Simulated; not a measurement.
# WSe2: relaxation

The task: find the equilibrium structure of WSe2.

Method: DFT PBE+D3(BJ), scalar-relativistic, plane waves, PAW.

**Measured values to compare with.**

“Random anion distribution in MSxSe2−x (M = Mo, W) crystals and nanosheets”, 2018, pmc:9078701 quotes, for a bulk crystal of WSe2: lattice constant a 3.282 ± 0.001 Å; lattice constant c 12.96 ± 0.01 Å.

How close the calculation comes is told below.

### 1 The starting structure

Symmetry: P6_3/mmc, No. 194, hexagonal system. The conventional cell has a = 3.290 Å, b = 3.290 Å, c = 12.970 Å, α = 90.00°, β = 90.00°, γ = 120.00°. W (site symmetry -6m2) is surrounded by 6 Se at 2.53 Å. Around Se (site symmetry 3m) lie 3 W at 2.53 Å.

Structure file:

```
W Se
1.0
     3.29000    0.00000    0.00000
    -1.64500    2.84922    0.00000
     0.00000    0.00000   12.97000
W Se
2 4
Direct
  0.33333 0.66667 0.25000
  0.66667 0.33333 0.75000
  0.33333 0.66667 0.62100
  0.66667 0.33333 0.12100
  0.33333 0.66667 0.87900
  0.66667 0.33333 0.37900
```

Source of the structure: the Crystallography Open Database.

### 2 A first look at the start

Contents of input.yaml:

```yaml
crystal:
  lattice:
    - [3.2899984505, 0.0, 0.0]
    - [-1.6449992252, 2.8492222365, 0.0]
    - [0.0, 0.0, 12.97]
  atoms:
    - { symbol: W, position: [0.3333333333, 0.6666666667, 0.25] }
    - { symbol: W, position: [0.6666666667, 0.3333333333, 0.75] }
    - { symbol: Se, position: [0.3333333333, 0.6666666667, 0.621] }
    - { symbol: Se, position: [0.6666666667, 0.3333333333, 0.121] }
    - { symbol: Se, position: [0.3333333333, 0.6666666667, 0.879] }
    - { symbol: Se, position: [0.6666666667, 0.3333333333, 0.379] }
basis:
  ecutwfc: 420
kpoints:
  mp_grid: { grid: [6, 6, 2] }
hamiltonian:
  xc: pbe
  pseudopotentials: { kind: paw, paw: { folder: soft_1 } }
  dispersion: d3bj
scf:
  occupations: { method: gaussian, width: 0.1 }
output:
  forces: true
  stress: true
  eigenvalues: true
```

Launch:

```sh
dft run input.yaml --threads 4 --pin off --max-ram 8192MiB --backend cpu --events-out ev --progress --plain --runs-dir out
```

Output, shortened:

```text
Warning: RAYON_NUM_THREADS=4 ignored (pool sized by the plan → 4); use --threads N
[...]
Pseudopotentials: kind: paw
Pseudopotential: W, paw, valence charge 14, recommended cutoff 420 eV (normal), <dir>
Pseudopotential: Se, paw, valence charge 16, recommended cutoff 420 eV (normal), <dir>
Functional definition: PBE
[...]
Crystal: 6 atoms, lattice volume = 121.580 Å³
Basis set: ecut = 420 eV, 2419 PW (Γ), exchange–correlation on 48×48×180 points (8 copies of the dense FFT grid, shifted against one another)
Bands: 56, of which v1, the nominal top of the filled ones, is band 46 counted from 1 (45 counted from 0)
Symmetry: 24 space group operations
Space group: P63/mmc (ITA 194), of the structure as read, at distance tolerance 5.0e-5 Å
[...]
SCF converged after 9 iterations
Free energy (F): -42654.231782 eV
[...]
E sigma→0 (E₀):  -42654.231782 eV
Fermi energy:    13.055091 eV
[...]
--- Forces (eV/Å), atoms counted from 1 ---
  atom   1  W     -0.00000000    -0.00000000    -0.00000000
  atom   2  W      0.00000000     0.00000000     0.00000000
  atom   3  Se    -0.00000000    -0.00000000    -0.17604125
  atom   4  Se     0.00000000     0.00000000    -0.17604125
  atom   5  Se    -0.00000000    -0.00000000     0.17604125
  atom   6  Se     0.00000000     0.00000000     0.17604125
[...]
--- Stress (GPa, compression-positive) ---
       -0.384557       0.000000       0.000000
        0.000000      -0.384557      -0.000000
        0.000000      -0.000000       0.495873
  P = ⅓ Tr σ = -0.0911 GPa (-0.911 kbar)
--- Band table (eV; the first three rows and the last of 14) ---
[...]
```

Wall time 2.1 s (4 threads of AMD EPYC 7R43 (Zen 3), shared host); peak memory 0.56 GiB.

Read-out: pressure -0.1 GPa, largest force 0.18 eV/Å, gap on this mesh 0.98 eV. The gap decides the next run's mesh: 9×9×2 points and a smearing of 0.02 eV.

(Part 1 of 3 ends here.)
